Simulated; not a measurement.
Debugging relaxations under a series of pressures of BIr, space group P-6m2 (the Python package of the program (0.2.0)).

`run_compress.py`
```python
"""Cell of BIr under pressure."""

import dft as az
import numpy as np
import pandas as pd

def edges_and_angles(cell):
    cell = np.asarray(cell)
    a, b, c = np.linalg.norm(cell, axis=1)
    cosines = cell[1] @ cell[2] / (b * c), cell[0] @ cell[2] / (a * c), cell[0] @ cell[1] / (a * b)
    return (a, b, c, *np.degrees(np.arccos(cosines)))


def main() -> None:
    cell = (
        az.Lattice.from_parameters(3.042108, 3.042108, 2.702972, alpha=90.0, beta=90.0, gamma=120.0)
        .atom("B", (1 / 3, 2 / 3, 0.5))
        .atom("Ir", (0.0, 0.0, 0.0))
    )

    calc = (
        cell.calculation()
        .functional(az.Functional.PBESOL)
        .basis(510)
        .kpoints(mesh=(13, 13, 12))
        .occupations("gaussian", width=0.15)
        .scf(tolerance=1e-10)
        .relax()
        .elastic("clamped_ion")
    )

    # H = F + PV, with 1 GPa A^3 = 1/160.21766 eV
    rows = []
    for pressure in [-2, 0, 2, 5, 10]:
        out = calc.relax(cell=True, pressure=pressure, max_steps=30).run(threads=1)
        cell = out.lattice.cell_ang
        n_atoms = len(out.lattice.sites)
        volume = abs(np.linalg.det(cell)) / n_atoms
        enthalpy = out.report["free_energy_ev"] / n_atoms + pressure * volume / 160.21766
        rows.append((pressure, volume, enthalpy, *edges_and_angles(cell)))
        print(f"{pressure} GPa done: {volume:.4f} A^3/atom")

    table = pd.DataFrame(rows, columns=["P_GPa", "V_A3_atom", "H_eV_atom", "a", "b", "c", "alpha", "beta", "gamma"])
    print(table.round(4).to_string(index=False))
    p, v = np.array([row[0] for row in rows], float), np.array([row[1] for row in rows])
    print("mean bulk modulus between rows (GPa):", np.round(-np.diff(p) / np.diff(np.log(v)), 1))


if __name__ == "__main__":
    main()
```

Output of `python run_compress.py`:
```text
Traceback (most recent call last):
  File "run_compress.py", line 50, in <module>
    main()
    ~~~~^^
  File "run_compress.py", line 29, in main
    .elastic("clamped_ion")
     ~~~~~~~^^^^^^^^^^^^^^^
  ...
dft.errors.InputError: .elastic: this is already a relax run, and a run has one kind. Branch from the calculation before .relax(…) to get a elastic run with the same settings
```
(Library frames cut from the traceback.)

Find the fault and give the corrected script.

The fault: two kinds of run are asked of one calculation. The change:

```diff
--- before
+++ after
@@ -27,4 +27,2 @@
         .scf(tolerance=1e-10)
-        .relax()
-        .elastic("clamped_ion")
     )
```

With that change:

Output of `python run_compress.py`:
```text
-2 GPa done: 10.7025 A^3/atom
0 GPa done: 10.6356 A^3/atom
2 GPa done: 10.5704 A^3/atom
5 GPa done: 10.4770 A^3/atom
10 GPa done: 10.3306 A^3/atom
 P_GPa  V_A3_atom  H_eV_atom      a      b      c  alpha  beta  gamma
    -2    10.7025 -5976.2021 3.0258 3.0258 2.6995   90.0  90.0  120.0
     0    10.6356 -5976.0689 3.0182 3.0182 2.6962   90.0  90.0  120.0
     2    10.5704 -5975.9366 3.0109 3.0109 2.6928   90.0  90.0  120.0
     5    10.4770 -5975.7395 3.0002 3.0002 2.6880   90.0  90.0  120.0
    10    10.3306 -5975.4149 2.9835 2.9835 2.6803   90.0  90.0  120.0
mean bulk modulus between rows (GPa): [319.  325.1 337.9 355.4]
```

Reading the output:
- Absolute energies stand on the zero of these potentials, so only differences at equal settings mean something.
- The run is spin-unpolarised.
- At a fixed pressure a relaxation lowers the enthalpy F + PV, while F alone can rise.
- Spin-orbit coupling, which matters for elements this heavy, is left out.
- This cell is a computed structure, which may not be the phase found in nature.
- Symmetry holds the cell in this phase, whether or not it is the stable one at each pressure.
- Finished in 2.1 min on 1 thread of Arm Neoverse V1 (shared host), peak memory 0.51 GiB.
